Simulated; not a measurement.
## Molecular dynamics of Rb₈Tl₄Ir₄F₂₃

Input:

```yaml
accuracy: low
crystal:
  lattice:
    - [9.254016, 0.0, 0.0]
    - [0.0, 9.254016, 0.0]
    - [0.0, 0.0, 9.254016]
  atoms:
    - { symbol: Rb, position: [0.75, 0.75, 0.75] }
    - { symbol: Rb, position: [0.25, 0.25, 0.25] }
    - { symbol: Tl, position: [0.5, 0.5, 0.5] }
    - { symbol: Ir, position: [0.0, 0.0, 0.0] }
    - { symbol: F, position: [0.220543, 0.5, 0.5] }
    - { symbol: F, position: [0.5, 0.5, 0.220543] }
    - { symbol: F, position: [0.779457, 0.5, 0.5] }
    - { symbol: F, position: [0.5, 0.220543, 0.5] }
    - { symbol: F, position: [0.5, 0.779457, 0.5] }
    - { symbol: Rb, position: [0.25, 0.25, 0.75] }
    - { symbol: Rb, position: [0.75, 0.75, 0.25] }
    - { symbol: Tl, position: [0.0, 0.0, 0.5] }
    - { symbol: Ir, position: [0.5, 0.5, 0.0] }
    - { symbol: F, position: [0.720543, 0.0, 0.5] }
    - { symbol: F, position: [0.0, 0.0, 0.220543] }
    - { symbol: F, position: [0.279457, 0.0, 0.5] }
    - { symbol: F, position: [0.0, 0.720543, 0.5] }
    - { symbol: F, position: [0.0, 0.279457, 0.5] }
    - { symbol: F, position: [0.0, 0.0, 0.779457] }
    - { symbol: Rb, position: [0.25, 0.75, 0.25] }
    - { symbol: Rb, position: [0.75, 0.25, 0.75] }
    - { symbol: Tl, position: [0.0, 0.5, 0.0] }
    - { symbol: Ir, position: [0.5, 0.0, 0.5] }
    - { symbol: F, position: [0.720543, 0.5, 0.0] }
    - { symbol: F, position: [0.0, 0.5, 0.720543] }
    - { symbol: F, position: [0.279457, 0.5, 0.0] }
    - { symbol: F, position: [0.0, 0.220543, 0.0] }
    - { symbol: F, position: [0.0, 0.779457, 0.0] }
    - { symbol: F, position: [0.0, 0.5, 0.279457] }
    - { symbol: Rb, position: [0.75, 0.25, 0.25] }
    - { symbol: Rb, position: [0.25, 0.75, 0.75] }
    - { symbol: Tl, position: [0.5, 0.0, 0.0] }
    - { symbol: Ir, position: [0.0, 0.5, 0.5] }
    - { symbol: F, position: [0.220543, 0.0, 0.0] }
    - { symbol: F, position: [0.5, 0.0, 0.720543] }
    - { symbol: F, position: [0.779457, 0.0, 0.0] }
    - { symbol: F, position: [0.5, 0.720543, 0.0] }
    - { symbol: F, position: [0.5, 0.279457, 0.0] }
    - { symbol: F, position: [0.5, 0.0, 0.279457] }
basis:
  ecutwfc: 420.0
kpoints:
  mp_grid: { grid: [1, 1, 1] }
hamiltonian:
  xc: pbe
scf:
  occupations: { method: fermi_dirac, width: 0.05 }
  lower_state_search: "off"
md:
  timestep: 2
  n_steps: 130
  ensemble: nvt_langevin
  temperature: 700.0
  initial_velocities: maxwell_boltzmann
  seed: 222120
  friction: 0.05
```

Run as:

```bash
$ dft run input.yaml --threads 2 --pin off --max-ram 5120MiB --backend cpu --events-out ev --progress --plain --runs-dir out
```

It starts from an unrelaxed structure (largest force component 2.66 eV/Å).

Output, in part (step lines):

```
md step     0: t =     0.00 fs  T =   682.1 K  F+E_penalty+E_count = -138263.62271080 eV  E_kin = 3.438316 eV  (29 SCF iters)
md step     1: t =     2.00 fs  T =   691.6 K  F+E_penalty+E_count = -138263.61567974 eV  E_kin = 3.486379 eV  (22 SCF iters)
md step     2: t =     4.00 fs  T =   717.9 K  F+E_penalty+E_count = -138263.58105772 eV  E_kin = 3.619177 eV  (22 SCF iters)
md step     3: t =     6.00 fs  T =   685.1 K  F+E_penalty+E_count = -138263.51576682 eV  E_kin = 3.453481 eV  (21 SCF iters)
md step     4: t =     8.00 fs  T =   616.3 K  F+E_penalty+E_count = -138263.44285987 eV  E_kin = 3.107063 eV  (20 SCF iters)
md step     5: t =    10.00 fs  T =   615.9 K  F+E_penalty+E_count = -138263.36533123 eV  E_kin = 3.104833 eV  (15 SCF iters)
md step     6: t =    12.00 fs  T =   612.2 K  F+E_penalty+E_count = -138263.27322570 eV  E_kin = 3.086272 eV  (16 SCF iters)
md step     7: t =    14.00 fs  T =   662.5 K  F+E_penalty+E_count = -138263.17873042 eV  E_kin = 3.339815 eV  (16 SCF iters)
[... lines left out ...]
```

The steps, from the saved trajectory:

| time (fs) | T (K) | potential energy less start (eV) |
| --- | --- | --- |
| 0.0 | 682 | 0.000 |
| 8.0 | 616 | 0.180 |
| 16.0 | 688 | 0.534 |
| 24.0 | 495 | 0.794 |
| 32.0 | 536 | 0.814 |
| 40.0 | 566 | 0.749 |
| 48.0 | 591 | 0.849 |
| 56.0 | 746 | 1.114 |
| 64.0 | 658 | 1.252 |
| 72.0 | 732 | 1.244 |
| 80.0 | 830 | 1.341 |
| 88.0 | 886 | 1.362 |
| 96.0 | 613 | 1.732 |
| 104.0 | 530 | 2.016 |
| 112.0 | 669 | 1.969 |
| 120.0 | 598 | 1.936 |
| 128.0 | 590 | 1.720 |
| 136.0 | 548 | 1.594 |
| 144.0 | 596 | 1.484 |
| 152.0 | 651 | 1.664 |
| 160.0 | 541 | 1.905 |
| 168.0 | 634 | 1.993 |
| 176.0 | 622 | 1.990 |
| 184.0 | 695 | 1.852 |
| 192.0 | 580 | 1.745 |
| 200.0 | 708 | 1.612 |
| 208.0 | 574 | 1.781 |
| 216.0 | 610 | 2.125 |
| 224.0 | 703 | 2.097 |
| 232.0 | 719 | 1.997 |
| 240.0 | 753 | 2.008 |
| 248.0 | 584 | 1.994 |
| 256.0 | 512 | 1.927 |

All steps were run. A run of 0.26 ps of so small a system gives no equilibrium averages. Limits of this set-up: coarse k mesh, odd electron count without spin, low accuracy level.

Mean squared displacements from the first frame to the last, about the centre of mass: Rb 0.11 Å², Tl 0.05 Å², Ir 0.05 Å², F 0.22 Å².

Last frame:

```xyz
39
Lattice="9.2540 0.0000 0.0000 0.0000 9.2540 0.0000 0.0000 0.0000 9.2540" Properties=species:S:1:pos:R:3
Rb 7.022 6.883 7.095
Rb 2.140 2.282 2.504
Tl 4.675 4.468 4.855
Ir -0.183 0.108 0.230
F 1.973 4.074 4.902
F 4.381 5.074 2.679
F 7.158 5.060 4.509
F 4.200 2.068 4.433
F 4.690 7.293 5.073
Rb 2.198 2.096 7.368
Rb 6.716 6.898 2.580
Tl -0.207 0.143 4.655
Ir 4.491 4.731 -0.132
F 6.474 0.162 4.704
F 0.143 0.097 2.183
F 2.483 -0.173 5.087
F 0.180 6.686 4.363
F -0.034 2.580 4.350
F -0.287 0.131 7.381
Rb 2.057 7.275 1.962
Rb 6.797 2.070 6.777
Tl -0.062 4.648 -0.122
Ir 4.373 0.035 4.648
F 6.405 4.382 -0.018
F -0.287 4.668 6.325
F 2.486 5.001 -0.502
F -0.192 2.092 0.168
F -0.369 7.365 -0.172
F 0.751 4.742 2.410
Rb 6.625 2.209 2.120
Rb 2.005 6.954 6.946
Tl 4.481 -0.199 -0.024
Ir 0.047 4.671 4.397
F 1.865 0.003 0.278
F 4.575 0.460 6.612
F 7.105 0.211 0.555
F 4.930 6.756 -0.013
F 4.279 2.703 -0.137
F 4.075 -0.279 2.641
```

Run time: 23 min on 2 threads of Arm Neoverse V1, with other jobs on the host, peak memory 0.93 GiB.
